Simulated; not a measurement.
# BeBH (singlet): from Hartree-Fock to the top rungs at distance B1–Be2 = 3.847 Å, cc-pVDZ, part 2 of 2

Gaussian basis; cc-pVDZ, core rule «outside noble gas», up to 2 orbitals frozen. Earlier steps stand in the parts before.

### 8 CCSDT(Q) on UHF

in.yaml reads:

```yaml
crystal:
  periodic: [false, false, false]
  atoms:
    - {symbol: B, position_ang: [0.000000, 0.000000, 3.012893]}
    - {symbol: Be, position_ang: [0.000000, 0.000000, -0.834107]}
    - {symbol: H, position_ang: [0.000000, 0.000000, -2.178786]}
basis:
  gaussian: {orbitals: cc-pVDZ}
magnetization: {spin_polarized: true, initial_magnetization: 0}
correlation: {method: ccsdt_q, electrons: outside_noble_gas}
```

Command:

```console
dft run in.yaml --threads 1 --pin off --events-out ev --progress --plain --max-ram 2393MiB
```

Log, cut to the lines that bear on the results:

```text
Functional definition: HF
  name "HF"
  cite "Fock, Z. Phys. 61, 126 (1930) doi:10.1007/BF01340294"
  parent pbe
[...]
567 factors; integrals over basis functions are off by at most 1.7e-7 eV
[...]
mean field -1079.74409708 eV, -39.6798636907 hartree, gradient 1.5e-6 eV, S^2 1.022224; 25 other end points of the search recorded, 0 dependent functions left out
determinant -1079.74409708 eV, -39.6798636907 hartree, with singles and doubles -1082.39704858 eV, -39.7773578601 hartree
determinant -1079.71887077 eV, -39.6789366410 hartree, with singles and doubles -1082.42478265 eV, -39.7783770686 hartree
determinant -1077.26194231 eV, -39.5886461856 hartree, with singles and doubles -1080.01424656 eV, -39.6897915010 hartree
determinant -1077.09204691 eV, -39.5824026447 hartree, with singles and doubles -1079.82552186 eV, -39.6828559964 hartree
[...]
determinant -1076.39984647 eV, -39.5569647478 hartree, with singles and doubles -1080.87658932 eV, -39.7214820129 hartree
determinant -1079.74409708 eV, -39.6798636907 hartree, with singles and doubles -1082.39919177 eV, -39.7774366211 hartree
determinant -1079.71887077 eV, -39.6789366410 hartree, with singles and doubles -1082.44852440 eV, -39.7792495619 hartree
[...]
2 core orbitals not correlated: weight in the atoms' cores, before any rotation towards them, 1.000 or more for the frozen orbitals, at most 0.000 for the correlated occupied ones
reference -1079.71887077 eV, -39.6789366410 hartree; 3, 3 occupied and 28, 28 virtual orbitals, 567 factors
second order -1.78464182 eV of doubles, -0.00000000 eV of singles
cycle   1  -2.33303862 eV  change   -5.5e-1 eV  update   7.5e-2
[...]
cycle  31  -2.90712251 eV  change   -3.9e-7 eV  update   4.3e-7
perturbative correction -0.01928639 eV, -0.0007087617 hartree
WARN: these amplitudes may be one of several solutions (largest doubles amplitude 0.63, level shift 0.00 eV)
Total energy: -1082.64527967 eV, -39.7864801844 hartree
```

Run time: 7.5 s. Hardware: 1 thread of Intel Xeon at 2.60GHz, shared host.

From the report: ⟨S²⟩ of the determinant 0.943 (pure singlet: 0.00); correlation -2.9264 eV; T1 0.096; largest double amplitude 0.63. The determinant of CCSDT(Q) (⟨S²⟩ 0.94) is far from a pure spin state, so its energy mixes those of several spin states; high orders of coupled cluster remove much of that, low ones don't. The report flags that the cluster equations may have other roots.

### 9 CASSCF and MRCISD+Q, 2 electrons in 2 orbitals

in.yaml, as its differences from that of step 8:

```diff
@@ -8,3 +8,2 @@
   gaussian: {orbitals: cc-pVDZ}
-magnetization: {spin_polarized: true, initial_magnetization: 0}
-correlation: {method: ccsdt_q, electrons: outside_noble_gas}
+correlation: {method: fic_mrcisd_q, electrons: outside_noble_gas, active_space: {window: {electrons: 2, orbitals: 2}}}
```

Same command.

Log, cut to the lines that bear on the results:

```text
Functional definition: HF
  name "HF"
  cite "Fock, Z. Phys. 61, 126 (1930) doi:10.1007/BF01340294"
  parent pbe
[...]
307 factors; integrals over basis functions are off by at most 8.8e-4 eV
[...]
mean field -1078.03816866 eV, -39.6171719779 hartree, gradient 4.9e-7 eV, S^2 0.000000; 0 other end points of the search recorded, 0 dependent functions left out; unrestricted orbitals would lower it
reference -1078.03816866 eV, -39.6171719779 hartree; 5, 5 occupied and 28, 28 virtual orbitals, 307 factors
state -1079.80936827 eV, -39.6822623629 hartree
contracted CI cycle   1: correlation 0.00000000 eV, 0.0000000000 hartree, residual 1.01e1 eV
contracted CI cycle   2: correlation -2.53263605 eV, -0.0930726583 hartree, residual 1.95e0 eV
contracted CI cycle   3: correlation -2.64533774 eV, -0.0972143689 hartree, residual 5.70e-1 eV
contracted CI cycle   4: correlation -2.65506730 eV, -0.0975719235 hartree, residual 1.64e-1 eV
contracted CI cycle   5: correlation -2.65583906 eV, -0.0976002852 hartree, residual 5.48e-2 eV
contracted CI cycle   6: correlation -2.65596254 eV, -0.0976048230 hartree, residual 3.20e-2 eV
contracted CI cycle   7: correlation -2.65600523 eV, -0.0976063918 hartree, residual 1.48e-2 eV
contracted CI cycle   8: correlation -2.65601419 eV, -0.0976067211 hartree, residual 8.32e-3 eV
contracted CI cycle   9: correlation -2.65601727 eV, -0.0976068343 hartree, residual 5.19e-3 eV
contracted CI cycle  10: correlation -2.65601812 eV, -0.0976068655 hartree, residual 2.21e-3 eV
contracted CI cycle  11: correlation -2.65601823 eV, -0.0976068695 hartree, residual 8.25e-4 eV
state -1079.80936827 eV, -39.6822623629 hartree; corrected -1082.71899340 eV, -39.7891891141 hartree
Total energy: -1082.71899340 eV, -39.7891891141 hartree
```

It took 0.36 s on 1 thread of Intel Xeon at 2.60GHz, shared host.

From the report: 4 determinants; active occupations 1.50, 0.50.

### 10 CASSCF and NEVPT2, 2 electrons in 2 orbitals

in.yaml, as its differences from that of step 9:

```diff
@@ -8,2 +8,2 @@
   gaussian: {orbitals: cc-pVDZ}
-correlation: {method: fic_mrcisd_q, electrons: outside_noble_gas, active_space: {window: {electrons: 2, orbitals: 2}}}
+correlation: {method: sc_nevpt2, electrons: outside_noble_gas, active_space: {window: {electrons: 2, orbitals: 2}}}
```

Same command.

Log:

```text
Functional definition: HF
  name "HF"
  cite "Fock, Z. Phys. 61, 126 (1930) doi:10.1007/BF01340294"
  parent pbe
  exchange = exact_x
  correlation = 0
307 factors; integrals over basis functions are off by at most 8.8e-4 eV
mean field evaluation 1: about -1075.2550 eV, gradient 1.3e1 eV
mean field evaluation 2: about -1075.2910 eV, gradient 1.3e1 eV
mean field evaluation 4: about -1077.9686 eV, gradient 2.6e0 eV
mean field evaluation 8: about -1078.0381 eV, gradient 5.5e-2 eV
mean field -1078.03816866 eV, -39.6171719779 hartree, gradient 4.9e-7 eV, S^2 0.000000; 0 other end points of the search recorded, 0 dependent functions left out; unrestricted orbitals would lower it
reference -1078.03816866 eV, -39.6171719779 hartree; 5, 5 occupied and 28, 28 virtual orbitals, 307 factors
state -1079.80936827 eV, -39.6822623629 hartree
state -1079.80936827 eV, -39.6822623629 hartree; corrected -1081.69509366 eV, -39.7515614927 hartree
Total energy: -1081.69509366 eV, -39.7515614927 hartree
```

Run time: 0.24 s. Hardware: 1 thread of Intel Xeon at 2.60GHz, shared host.

From the report: 4 determinants; active occupations 1.50, 0.50.

### 11 Full CI

in.yaml, as its differences from that of step 10:

```diff
@@ -8,2 +8,2 @@
   gaussian: {orbitals: cc-pVDZ}
-correlation: {method: sc_nevpt2, electrons: outside_noble_gas, active_space: {window: {electrons: 2, orbitals: 2}}}
+correlation: {method: fci, electrons: outside_noble_gas}
```

The command is unchanged.

Log, cut to the lines that bear on the results:

```text
Functional definition: HF
  name "HF"
  cite "Fock, Z. Phys. 61, 126 (1930) doi:10.1007/BF01340294"
  parent pbe
[...]
567 factors; integrals over basis functions are off by at most 1.7e-7 eV
[...]
mean field -1078.03818872 eV, -39.6171727150 hartree, gradient 9.6e-7 eV, S^2 0.000000; 0 other end points of the search recorded, 0 dependent functions left out; unrestricted orbitals would lower it
[...]
unrestricted determinant -1079.74409707 eV, -39.6798636906 hartree, S^2 1.0222
2 core orbitals not correlated: weight in the atoms' cores, before any rotation towards them, 1.000 or more for the frozen orbitals, at most 0.000 for the correlated occupied ones
reference -1078.03818872 eV, -39.6171727150 hartree; 3, 3 occupied and 28, 28 virtual orbitals, 567 factors
state -1082.64430725 eV, -39.7864444487 hartree
Total energy: -1082.64430725 eV, -39.7864444487 hartree
```

It took 30 s on 1 thread of Intel Xeon at 2.60GHz, shared host; peak memory 0.53 GiB.

From the report: 5,065,957 determinants, symmetry A1.

### 12 How many determinants matter

Natural occupations of the FCI state about the gap (report; correlated orbitals 1 to 10): 1.948, 1.877, 1.500, 0.474, 0.053, 0.053, 0.016, 0.015, 0.015, 0.008. The count of effectively unpaired electrons, Σ n²(2 − n)², is 1.18; a single determinant of this spin has 0.

### 13 The ladder

The yardstick is full CI for this spin, exact in this basis with these frozen cores. Rows without a time are mean-field rows or come out of runs for another level: lower rungs of the coupled-cluster runs, CASSCF and MRCISD of the multireference runs, or the Hartree-Fock search.

| method | energy from the lowest RHF (kcal/mol) | from FCI (kcal/mol) | time |
| --- | --- | --- | --- |
| RHF | 0.00 | +106.22 |  |
| UHF | -39.34 | +66.88 | 0.6 s |
| RMP2 | -65.27 | +40.95 |  |
| UMP2 | -79.91 | +26.31 |  |
| CISD | -89.24 | +16.98 | 0.57 s |
| RCCSD | -99.84 | +6.38 |  |
| UCCSD | -101.70 | +4.52 |  |
| RCCSD(T) | -105.26 | +0.96 | 0.97 s |
| UCCSD(T) | -103.01 | +3.21 | 3 s |
| BCCD(T) | -105.15 | +1.07 | 1.1 s |
| RCCSDT | -106.04 | +0.18 |  |
| UCCSDT | -105.80 | +0.42 |  |
| RCCSDT(Q) | -106.22 | 0.00 | 2 s |
| UCCSDT(Q) | -106.24 | -0.02 | 7.5 s |
| CASSCF pair | -40.84 | +65.38 |  |
| NEVPT2 pair | -84.33 | +21.89 | 0.24 s |
| MRCISD pair | -102.09 | +4.13 |  |
| MRCISD+Q pair | -107.94 | -1.72 | 0.36 s |
| FCI | -106.22 | 0 | 30 s |

Among the levels timed on like hardware and quicker than the yardstick, those that no quicker one beats, quickest first: NEVPT2 pair (0.24 s, +21.89 kcal/mol); MRCISD+Q pair (0.36 s, -1.72 kcal/mol); RCCSD(T) (0.97 s, +0.96 kcal/mol); RCCSDT(Q) (2 s, 0.00 kcal/mol).

The program flags RCCSD(T), BCCD(T), RCCSDT(Q), UCCSDT(Q) as in doubt (see the logs), so those rows may rest on another solution.

### 14 Summary of results

This closing draws on all 2 parts.

| quantity | value |
| --- | --- |
| FCI from the RHF energy | -4.6061 eV |
| RMP2 from FCI | +40.95 kcal/mol |
| UMP2 from FCI | +26.31 kcal/mol |
| RCCSD from FCI | +6.38 kcal/mol |
| RCCSD(T) from FCI | +0.96 kcal/mol |
| UCCSD(T) from FCI | +3.21 kcal/mol |
| RCCSDT(Q) from FCI | 0.00 kcal/mol |
| UCCSDT(Q) from FCI | -0.02 kcal/mol |
| NEVPT2 pair from FCI | +21.89 kcal/mol |
| MRCISD+Q pair from FCI | -1.72 kcal/mol |
| levels within 1 kcal/mol (43 meV) | RCCSD(T), RCCSDT, UCCSDT, RCCSDT(Q), UCCSDT(Q) |
| T1 diagnostic | 0.047 |
| effectively unpaired electrons | 1.18 |

In words: RCCSD(T) misses by +0.96 kcal/mol, 0.9 % of the correlation energy. CCSD(T) misses by +0.96 kcal/mol on the restricted determinant and by +3.21 kcal/mol on the unrestricted one; the two need not hold the same state or core. MRCISD+Q pair falls below full CI: the +Q correction isn't variational, and the cores differ from full CI's. The occupations show strong static correlation (1.2 unpaired electrons where one determinant has 0). Coupled cluster on one determinant still stays close here. Of the multireference levels listed MRCISD+Q pair comes nearest in total energy (-1.72 kcal/mol), which doesn't show that its space is the better one. Coupled cluster took another determinant than the lowest Hartree-Fock one. These misses are within one basis, not against nature.

For cost: RCCSDT(Q) gets within 0.00 kcal/mol in 2 s, where FCI took 30 s; the quickest level in the cost chart, NEVPT2 pair, takes 0.24 s and misses by 21.89 kcal/mol.
